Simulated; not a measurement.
Sn3Se: equation of state with LDA

Sn3Se:

```
CELL_PARAMETERS angstrom
0.00000 3.73314 3.73314
3.73314 0.00000 3.73314
3.73314 3.73314 0.00000
ATOMIC_POSITIONS crystal
Sn 0.50000 0.50000 0.50000
Sn 0.75000 0.75000 0.75000
Sn 0.25000 0.25000 0.25000
Se 0.00000 0.00000 0.00000
```

The cell comes from a database or a generator and needn't be the stable form of this composition.

```
Program             : unnamed code
Task                : equation of state
Functional          : LDA
Potentials or basis : built-in PAW
Cutoff              : 420 eV
Density cutoff      : 1680 eV
k mesh              : 6 × 6 × 6
Occupations         : fermi-dirac, width 0.05 eV
Spin                : no spin polarisation
```

The equilibrium volume is 23.83 Å³/atom (rough: see the caveat). The bulk modulus is 63 GPa (rough).

Energy against volume, from the lowest point:
```
volume (Å³/atom)  energy (meV/atom)
          24.452               0.00
          24.973               6.79
          25.493              16.96
          26.013              30.10
          26.533              45.83
          27.054              63.85
          27.574              83.89
```

All runs of the series together: 18 s on 2 threads of AMD EPYC 7R43 64-Core Processor (Zen 3) (shared host).

Caveat: the minimum lies near or beyond the end of the volumes run.
